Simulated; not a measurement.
# W (Tungsten) (310): surface energy and levels, part 2 of 3

Aim: for W (Tungsten), compute energy, relaxation and work function or band edges of the (310) face.

DFT PBEsol, scalar-relativistic, plane waves, PAW.

## Step 4: Single point on the unrelaxed (310) slab

The cell repeats along c, and a dipole correction in the vacuum removes the field between the copies.

File input.yaml:

```yaml
crystal:
  lattice:
    - [3.1543475082, 0.0, 0.0]
    - [-1.5771737541, 4.9874613288, 0.0]
    - [0.0, 0.0, 26.969907189]
  atoms:
    - { symbol: W, position: [0.3, 0.6, 0.27808772] }
    - { symbol: W, position: [0.6, 0.2, 0.3150731] }
    - { symbol: W, position: [0.9, 0.8, 0.35205848] }
    - { symbol: W, position: [0.2, 0.4, 0.38904386] }
    - { symbol: W, position: [0.5, 0.0, 0.42602924] }
    - { symbol: W, position: [0.8, 0.6, 0.46301462] }
    - { symbol: W, position: [0.1, 0.2, 0.5] }
    - { symbol: W, position: [0.4, 0.8, 0.53698538] }
    - { symbol: W, position: [0.7, 0.4, 0.57397076] }
    - { symbol: W, position: [0.0, 0.0, 0.61095614] }
    - { symbol: W, position: [0.3, 0.6, 0.64794152] }
    - { symbol: W, position: [0.6, 0.2, 0.6849269] }
    - { symbol: W, position: [0.9, 0.8, 0.72191228] }
basis:
  ecutwfc: 420
kpoints:
  mp_grid: { grid: [11, 7, 1] }
hamiltonian:
  xc: pbesol
scf:
  occupations: { method: gaussian, width: 0.1 }
output:
  forces: true
  stress: true
  eigenvalues: true
  write_density: true
  write_potential: true
  elf: true
  volumetric_format: npy
efield:
  axis: 3
  dipole_correction: true
```

Run with:

```console
$ dft run input.yaml --threads 2 --pin off --max-ram 5120MiB --backend cpu --events-out ev --progress --plain --runs-dir out
```

The log of the run:

```text
Warning: crystal.symmetry: narrowed to the stabiliser of the k-point mesh — unitary ops 2 → 1; excluded 1 operation that carries a point of the 11×7×1 mesh (shift [0, 0, 0]) off the mesh (the run samples exactly the mesh kpoints.mp_grid names, as under crystal.symmetry.detect: false, and its converged state has the mesh's symmetry, not the crystal's; ε∞, the Born charges and the force constants of a linear response (`dielectric:` by the response, `phonons.method: dfpt`) are averaged over those of the crystal's operations that the state keeps within a tolerance, where `mesh_tensors`, `unaveraged_element` or `gamma_mean_max_change_ev_ang2` stands beside them; a row that `dielectric.field_direction` solves alone is averaged likewise, with nothing beside; a Γ-centred mesh of equal divisions is mapped onto itself by every operation and keeps the whole group, as does a half-shifted one under kpoints.further_shifts: images)
Warning: RAYON_NUM_THREADS=2 ignored (pool sized by the plan → 2); use --threads N
Engine: dft, x86_64-unknown-linux-gnu
Pseudopotentials: kind: paw
Pseudopotential: W, paw, valence charge 14, recommended cutoff 420 eV (normal), W.paw
Functional definition: PBEsol
  exchange = pbesol_x
  correlation = pbesol_c
Crystal: 13 atoms, lattice volume = 424.296 Å³
Basis set: ecut = 420 eV, 8331 PW (Γ), exchange–correlation on 48×72×384 points (8 copies of the dense FFT grid, shifted against one another)
Bands: 110, of which v1, the nominal top of the filled ones, is band 91 counted from 1 (90 counted from 0)
Symmetry: 1 space group operations
k-points: 39 of 77 (time reversal used)
Non-local potential: W, projectors of the file, l = 0: 3, l = 1: 2, l = 2: 2, l = 3: 1
PAW form: soft (Blöchl's): semilocal exchange-correlation on the pseudo side does not see the compensation charge
PAW frozen core: W, regenerated for the run's functional, and the local potential with it (the file was generated under x = pbe(κ = 0.804, μ = 0.2195149727645171), c = pbe(β = 0.06672455060314922))
PAW one-centre angular grid: W, 590 points (default); XC on 64 Gauss nodes
Initial density: superposition of atomic densities (neutral atoms: chi_scale 0, normalization atom), corrected by the library's trained network
Initial wavefunctions: pseudopotential atomic-orbital guess
Functional: x = pbesol(κ = 0.804, μ = 0.12345679012345678), c = pbesol(β = 0.046)
SCF iter   1: F=—  HF=-133326.725972 eV  |F-HF|=—  |Δ(HF+E_count)|=         —  Δρ=4.01e-3  dr2=3.15e-1  ethr=1.77e-3  p=0.000 e·Å  D=2.54e-13 V/Å  ΔV_dip=-0.00 eV  dr2_dipole=4.13e-8  V_vac-E_F(+/−)=4.32/4.32 eV  ⟨swp⟩=8.7  Hψ=19873  notcnv=0
efield: sawtooth ramp at fractional position 0.9500 (placed from the atoms, in the widest stretch of the axis that holds none; the zero of the levels goes with the place), width 0.1000; the density the first Hamiltonian is built on has a dipole p = 0.000 e·Å; the dipole correction subtracts the counter field D = 2.54e-13 V/Å, which shifts the + side's vacuum level by -0.00 eV against the − side's; the planar-averaged density in the ramp window peaks in size at 3.5e-5 e/Å³
preconditioner: auto → LDOS  [metal: Δε(μ)=0.006 eV  Ē_g=4.681 eV  σ=0.100 eV  W_gap=0.03  n_scr=90 (ndim 8)  ℏωp=15.9 eV  f_vac=0.445  D(μ)=9.70/eV (n_scr^D=42)  β→1.0]
SCF iter   2: F=—  HF=-133326.723054 eV  |F-HF|=—  |Δ(HF+E_count)|=   2.92e-3  Δρ=2.21e-3  dr2=7.28e-2  ethr=1.73e-4  p=-0.000 e·Å  D=-9.15e-6 V/Å  ΔV_dip=0.00 eV  dr2_dipole=1.88e-8  V_vac-E_F(+/−)=4.20/4.20 eV  ⟨swp⟩=2.0  Hψ=6544  notcnv=0  defer=58
SCF iter   3: F=—  HF=-133326.715778 eV  |F-HF|=—  |Δ(HF+E_count)|=   7.28e-3  Δρ=7.75e-4  dr2=8.77e-3  ethr=4.00e-5  p=0.000 e·Å  D=2.18e-6 V/Å  ΔV_dip=-0.00 eV  dr2_dipole=6.18e-9  V_vac-E_F(+/−)=4.21/4.21 eV  ⟨swp⟩=2.2  Hψ=5573  notcnv=0  defer=58
SCF iter   4: F=—  HF=-133326.714910 eV  |F-HF|=—  |Δ(HF+E_count)|=   8.68e-4  Δρ=1.55e-4  dr2=2.17e-4  ethr=4.82e-6  p=-0.000 e·Å  D=-6.08e-7 V/Å  ΔV_dip=0.00 eV  dr2_dipole=7.46e-9  V_vac-E_F(+/−)=4.20/4.20 eV  ⟨swp⟩=2.9  Hψ=6176  notcnv=0  defer=58
SCF iter   5: F=—  HF=-133326.714913 eV  |F-HF|=—  |Δ(HF+E_count)|=   2.51e-6  Δρ=5.86e-5  dr2=2.31e-5  ethr=1.19e-7  p=-0.000 e·Å  D=-8.42e-7 V/Å  ΔV_dip=0.00 eV  dr2_dipole=4.06e-9  V_vac-E_F(+/−)=4.20/4.20 eV  ⟨swp⟩=3.0  Hψ=6648  notcnv=0  defer=58
SCF iter   6: F=—  HF=-133326.715500 eV  |F-HF|=—  |Δ(HF+E_count)|=   5.88e-4  Δρ=2.03e-5  dr2=3.45e-6  ethr=1.27e-8  p=-0.000 e·Å  D=-2.08e-7 V/Å  ΔV_dip=0.00 eV  dr2_dipole=1.77e-9  V_vac-E_F(+/−)=4.20/4.20 eV  ⟨swp⟩=2.4  Hψ=5830  notcnv=0  defer=16
SCF iter   7: F=—  HF=-133326.715503 eV  |F-HF|=—  |Δ(HF+E_count)|=   2.10e-6  Δρ=5.91e-6  dr2=2.80e-7  ethr=1.90e-9  p=-0.000 e·Å  D=-3.40e-9 V/Å  ΔV_dip=0.00 eV  dr2_dipole=3.07e-12  V_vac-E_F(+/−)=4.20/4.20 eV  ⟨swp⟩=2.4  Hψ=5707  notcnv=0  defer=15
SCF iter   8: F=-133326.715503 eV  HF=-133326.715503 eV  |F-HF|=1.19e-8  |Δ(HF+E_count)|=   2.73e-7  Δρ=2.01e-6  dr2=5.17e-8  ethr=5.49e-11  p=-0.000 e·Å  D=-3.69e-8 V/Å  ΔV_dip=0.00 eV  dr2_dipole=4.11e-12  V_vac-E_F(+/−)=4.19/4.19 eV  ⟨swp⟩=22.7  Hψ=40702  notcnv=0
SCF 1 converged in 8 iterations: F = -133326.715503 eV  dr2 = 5.17e-8
WARN: The output density's exchange-correlation potential varies sharply where the density is thin. Do not read a vacuum level from v_tot or v_xc, or from such a field of the output density. On a cell that repeats whose density bears no net charge and no dipole along the vacuum's axis use v_es (v_loc + v_h of the components); under efield.dipole_correction with no amplitude use v_es + v_field, which holds any external_charges[].barrier, or the levels of the report's work_function block, which leave it out; under a non-zero efield.amplitude the vacuum is tilted and has no level; on a cell that repeats and bears such a dipole with no correction it is tilted too, and efield.dipole_correction with no amplitude gives each side of its ramp a level where efield: is served; in a cell that repeats whose density bears a net charge (total_charge, or a fill off its count) it is curved and has none; of a slab under crystal.periodic whose density bears no net charge use v_es, which has a level on each side, short of where the two are joined; of another it falls or rises all the way out and has none; of a slab beside external_charges read slab_vacuum_level instead, which it has where they leave it neutral. The grid or the basis barely resolves most such structure, and the values can differ between equally converged runs; as a rule a tighter scf.convergence.dr2_threshold does not remove it. Where the density itself ripples (under the LDA too) a higher basis.ecutwfc lessens it. The files hold the spikes' plane waves up to the density's cutoff. Files: v_tot_of_output_density and the like, and their columns of v_z.tsv (output.write_potential); v_xc_of_output_density and the like, and their columns of v_comp_z.tsv (output.write_potential_components). Measured: with its Gaussian average of σ = 0.25 Å subtracted twice, the exchange-correlation potential is over 0.1 eV at 1486 of the grid points where the equally averaged density (valence and model cores) is under 1e-3 e/Å³, and 0.827 eV at the most among them, at an averaged density of 6.7e-8 e/Å³. The input density's (outcome.potential() and, of a run that writes arrays, v_tot and v_xc) is over 0.1 eV, so measured, at 10 points of its own thin density, 0.111 eV at the most. See output.write_potential in the manual, Limitations
SCF converged after 8 iterations
Free energy (F): -133326.715503 eV
Harris-Foulkes:  -133326.715503 eV  (|F-HF|=1.19e-8)
Internal energy: -133326.667469 eV  (E = F + TS)
E sigma→0 (E₀):  -133326.691486 eV
Entropy (-TS):   -0.048033 eV (-3.695 meV/atom)
Fermi energy:    8.789355 eV
Dipole field:    D = 0.000002 V/Å  (p = 0.000004 e·Å, saw-weighted, corrected)
Work function:   Φ+ = 4.1943 eV   Φ− = 4.1944 eV
Levels:          The Fermi level and band energies are counted from a zero that moves with the ramp; work functions are not
--- Per-component energies (eV) ---
  E_band       = -3546.884442
  E_kinetic    = 5832.017648
  E_local      = -237981.920681  (includes V_loc(G=0)·N_el)
  E_nonlocal   = 47.049334
  E_hartree    = 116646.843824
  E_xc         = -3434.644773
  E_vxc        = -3085.101351  (∫ρ·V_xc dr)
  E_paw        = -109668.972207  (= ΣΔE_a)
  E_vpaw       = -1652.572646  (= ΣTr[D̂ρ^β])
  E_aug_tail   = -0.000785  (compensation charges beyond the density's cutoff)
  E_efield     = 0.000000  (sawtooth field / dipole correction)
  E_vefield    = 0.000000  (∫n·V_field dr)
  E_ewald      = 95230.076871
  E_core_change = 2.883298  (= ΣΔE_core)
  E_smearing   = -0.048033  (= −TS)
  E_closure    = 0.000000  (closes the sum)
  Σ components = -133326.715503   (vs F -133326.715503, Δ=0.00e0)
--- Forces (eV/Å), atoms counted from 1 ---
  atom   1  W     -0.00151001    -0.47892212     2.39187775
  atom   2  W      0.00150056     0.68168007    -0.57242676
  atom   3  W     -0.00305180    -0.01238737    -1.29361803
  atom   4  W      0.00646115    -0.06115337    -0.41142324
  atom   5  W     -0.00322025    -0.23979330    -0.02998432
  atom   6  W     -0.00107791    -0.01086162     0.06461283
  atom   7  W      0.00000024     0.00003644    -0.00000819
  atom   8  W      0.00107761     0.01080399    -0.06459296
  atom   9  W      0.00322046     0.23982792     0.02996497
  atom  10  W     -0.00646050     0.06113469     0.41144199
  atom  11  W      0.00305003     0.01239975     1.29360378
  atom  12  W     -0.00149985    -0.68169129     0.57242705
  atom  13  W      0.00151051     0.47892579    -2.39188134
  max |Σ_I F_I| component: 6.45e-6 eV/Å
--- Stress (GPa, compression-positive) ---
       -5.674086       0.008206       0.001428
        0.008206      -5.440310       0.142081
        0.001428       0.142081      -3.831037
  P = ⅓ Tr σ = -4.9818 GPa (-49.818 kbar)
--- Band table (eV; the first three rows and the last of 39) ---
  k-point 0: bands = ["-65.2594", "-65.2396", "-65.2218", "-65.1948", "-65.1594", "-65.1249", "-65.1163", "-65.0978", "-65.0943", "-65.0843", "-65.0775", "-65.0600", "-65.0532", "-30.1470", "-30.0405", "-29.9493", "-29.9393", "-29.8929", "-29.8356", "-29.8081", "-29.7248", "-29.6490", "-29.5852", "-29.5746", "-29.5488", "-29.5350", "-29.4933", "-29.4672", "-29.4638", "-29.4057", "-29.3727", "-29.3636", "-29.3455", "-29.3269", "-29.2853", "-29.2816", "-29.2339", "-29.2280", "-29.1905", "-29.1239", "-29.1138", "-29.0776", "-29.0192", "-29.0006", "-28.9822", "-28.9327", "-28.9081", "-28.9065", "-28.8680", "-28.8655", "-28.8546", "-28.8443", "-0.5681", "0.3195", "1.5551", "2.7013", "2.8040", "3.3549", "3.6944", "3.9508", "4.0570", "4.0766", "4.2591", "4.5209", "4.5324", "4.7497", "4.8056", "5.2591", "5.3251", "5.4714", "5.9505", "6.1275", "6.2934", "6.5264", "6.8917", "6.9893", "6.9979", "7.3016", "7.3203", "7.3753", "7.4965", "7.5829", "7.5910", "7.6146", "7.6178", "7.8041", "7.8925", "8.2571", "8.4100", "8.4459", "8.5538", "8.7879", "8.7957", "8.9536", "9.1118", "9.1362", "9.3166", "9.3728", "9.4287", "9.4857", "9.5208", "9.6049", "9.6675", "9.8402", "10.0458", "10.1541", "10.1752", "10.5861", "10.6193", "10.7988"]
  k-point 1: bands = ["-65.2543", "-65.2359", "-65.2195", "-65.1933", "-65.1592", "-65.1279", "-65.1247", "-65.1037", "-65.1002", "-65.0941", "-65.0772", "-65.0520", "-65.0414", "-30.1142", "-30.0246", "-30.0010", "-29.9087", "-29.8550", "-29.8449", "-29.7855", "-29.6999", "-29.6770", "-29.6340", "-29.5943", "-29.5680", "-29.5523", "-29.4877", "-29.4475", "-29.4376", "-29.4300", "-29.3698", "-29.3490", "-29.3324", "-29.3233", "-29.2884", "-29.2495", "-29.2389", "-29.2224", "-29.1948", "-29.1266", "-29.1261", "-29.0748", "-29.0225", "-29.0106", "-28.9747", "-28.9446", "-28.9206", "-28.9043", "-28.8744", "-28.8715", "-28.8626", "-28.8451", "-0.3731", "0.4939", "1.6808", "2.7118", "2.8079", "3.3191", "3.5013", "3.6925", "3.8936", "3.9595", "4.0248", "4.1576", "4.5067", "4.6544", "4.8463", "5.2764", "5.5324", "5.5550", "5.9635", "6.2340", "6.3682", "6.3918", "6.6605", "6.7396", "6.9819", "7.2299", "7.3791", "7.5176", "7.5450", "7.5580", "7.5692", "7.7063", "7.7854", "7.8165", "8.1238", "8.2391", "8.3784", "8.4220", "8.5901", "8.6182", "8.6390", "8.8985", "9.0579", "9.2243", "9.2966", "9.3414", "9.5080", "9.5352", "9.8127", "9.8158", "9.9928", "10.0429", "10.1605", "10.2802", "10.4260", "10.6088", "10.6733", "10.8103"]
  k-point 2: bands = ["-65.2403", "-65.2266", "-65.2137", "-65.1889", "-65.1613", "-65.1424", "-65.1382", "-65.1172", "-65.1146", "-65.1021", "-65.0702", "-65.0405", "-65.0277", "-30.0762", "-30.0218", "-29.9447", "-29.9037", "-29.8341", "-29.7855", "-29.7442", "-29.7026", "-29.6995", "-29.6784", "-29.6289", "-29.6124", "-29.5868", "-29.4894", "-29.4832", "-29.4621", "-29.4355", "-29.3526", "-29.3456", "-29.3294", "-29.2817", "-29.2574", "-29.2393", "-29.2092", "-29.2025", "-29.1752", "-29.1556", "-29.1292", "-29.0504", "-29.0437", "-29.0387", "-28.9881", "-28.9613", "-28.9487", "-28.9202", "-28.9026", "-28.8750", "-28.8603", "-28.8421", "0.1866", "0.9904", "2.0223", "2.6127", "2.7528", "3.1073", "3.2497", "3.3195", "3.4491", "3.6253", "3.7615", "3.9040", "4.0450", "4.4450", "4.6949", "5.1228", "5.6753", "5.7983", "5.9506", "6.1450", "6.1468", "6.5248", "6.5809", "6.8448", "7.0088", "7.1473", "7.1922", "7.2300", "7.3740", "7.5270", "7.6461", "7.7570", "7.7927", "7.8777", "7.9713", "8.3412", "8.3858", "8.6172", "8.6988", "8.7873", "8.8794", "9.0622", "9.0688", "9.3009", "9.5037", "9.5495", "9.6788", "9.7252", "9.8802", "9.9465", "10.1166", "10.1227", "10.3404", "10.5975", "10.6939", "10.7792", "10.8701", "11.0572"]
  k-point 38: bands = ["-65.1906", "-65.1906", "-65.1561", "-65.1455", "-65.1365", "-65.1346", "-65.1111", "-65.1110", "-65.1091", "-65.1029", "-65.1001", "-65.0885", "-65.0884", "-30.1076", "-30.0868", "-30.0134", "-29.9995", "-29.9913", "-29.9790", "-29.9053", "-29.8954", "-29.7938", "-29.7698", "-29.6892", "-29.6479", "-29.6199", "-29.5220", "-29.4850", "-29.4626", "-29.4286", "-29.4058", "-29.3792", "-29.3709", "-29.3614", "-29.3305", "-29.3118", "-29.2937", "-29.2579", "-29.2491", "-29.2187", "-29.1839", "-29.1192", "-29.0640", "-29.0266", "-29.0016", "-29.0003", "-28.9881", "-28.9585", "-28.9510", "-28.9312", "-28.9162", "-28.8827", "2.8229", "3.0086", "3.1120", "3.2777", "3.4557", "3.5174", "3.7768", "3.9076", "4.1399", "4.4589", "4.6999", "4.9991", "5.3140", "5.3634", "5.3684", "5.5310", "5.5941", "5.7309", "5.7707", "5.8132", "5.9134", "6.0567", "6.1515", "6.3382", "6.4067", "6.5654", "6.7634", "6.8814", "6.9304", "7.1490", "7.2601", "7.2870", "7.4586", "7.6125", "7.9459", "8.0599", "8.2787", "8.4830", "8.9487", "9.2181", "9.4879", "9.7329", "9.8372", "10.1091", "10.1952", "10.3050", "10.4473", "10.5543", "10.6460", "10.7073", "10.8644", "11.0520", "11.1389", "11.2462", "11.5049", "11.5408", "11.8890", "11.8994"]
```

Wall time 6.1 min (2 threads of AMD EPYC (Zen 3), shared host); peak memory 1.6 GiB.

Read from this run: work function 4.19 eV.

Plane-averaged electrostatic potential energy of an electron across the slab, counted from the Fermi level:

z (Å), V (eV) and a bar:
```
     1.69       4.19 ##############################
     2.25       4.19 ##############################
     2.53       4.19 ##############################
     3.09       4.19 ##############################
     3.65       4.19 ##############################
     4.21       4.18 ##############################
     4.49       4.17 ##############################
     5.06       4.09 ##############################
     5.62       3.80 #############################
     5.90       3.44 #############################
     6.46       1.44 #########################
     7.02      -5.12 ##############
     7.59     -10.63 ####
     7.87     -12.08 ##
     8.43     -12.01 ##
     8.99     -12.84 
     9.27     -12.55 #
     9.83     -12.82 
    10.39     -12.43 #
    10.96     -12.99 
    11.24     -12.68 #
    11.80     -12.78 
    12.36     -12.43 #
    12.64     -12.48 #
    13.20     -12.73 
    13.77     -12.73 
    14.33     -12.48 #
    14.61     -12.43 #
    15.17     -12.78 
    15.73     -12.68 #
    16.01     -12.99 
    16.58     -12.43 #
    17.14     -12.82 
    17.70     -12.55 #
    17.98     -12.84 
    18.54     -12.01 ##
    19.10     -12.08 ##
    19.38     -10.63 ####
    19.95      -5.12 ##############
    20.51       1.44 #########################
    21.07       3.44 #############################
    21.35       3.80 #############################
    21.91       4.09 ##############################
    22.47       4.17 ##############################
    22.76       4.18 ##############################
    23.32       4.19 ##############################
    23.88       4.19 ##############################
    24.44       4.19 ##############################
    24.72       4.19 ##############################
    25.28       4.19 ##############################
```

The maps below are laid out on this run's own conventional cell (a, b, c = 9.975, 3.154, 26.970 Å).

Density in a lattice plane of the grid's cell (edges 9.97 and 26.97 Å, at 0.000 of the third edge), which holds W.

Ten even steps from '0' (0.00 e/Å³) to '9' (4.92 e/Å³):
```
00000000
00000000
00000000
00000000
00000003
00001906
10940100
90000120
00090130
19010000
00006073
03705000
10000109
00310900
00100000
00000000
00000000
00000000
00000000
00000000
```
Columns run along the first of these edges and rows up along the second, over one cell in 8 and 20 even steps from the bottom left corner. Atoms in the plane (fractional): W at (0.30, 0.28), W at (0.60, 0.32), W at (0.90, 0.35), W at (0.20, 0.39), W at (0.50, 0.43), W at (0.80, 0.46), W at (0.10, 0.50), W at (0.40, 0.54), W at (0.70, 0.57), W at (0.00, 0.61), W at (0.30, 0.65), W at (0.60, 0.68), W at (0.90, 0.72).

ELF in the same plane.

Ten even steps from '0' (0.00) to '9' (0.66):
```
00000000
00000000
00000000
00144100
14379238
46463969
27975366
54556363
75682366
23635624
74769497
77958573
34255454
67742965
24634595
00000242
00000000
00000000
00000000
00000000
```
Columns run along the first of these edges and rows up along the second, over one cell in 8 and 20 even steps from the bottom left corner. Atoms in the plane (fractional): W at (0.30, 0.28), W at (0.60, 0.32), W at (0.90, 0.35), W at (0.20, 0.39), W at (0.50, 0.43), W at (0.80, 0.46), W at (0.10, 0.50), W at (0.40, 0.54), W at (0.70, 0.57), W at (0.00, 0.61), W at (0.30, 0.65), W at (0.60, 0.68), W at (0.90, 0.72).

Both are smooth fields of the valence electrons: close to the nuclei they are not physical.


[end of part 2 of 3]
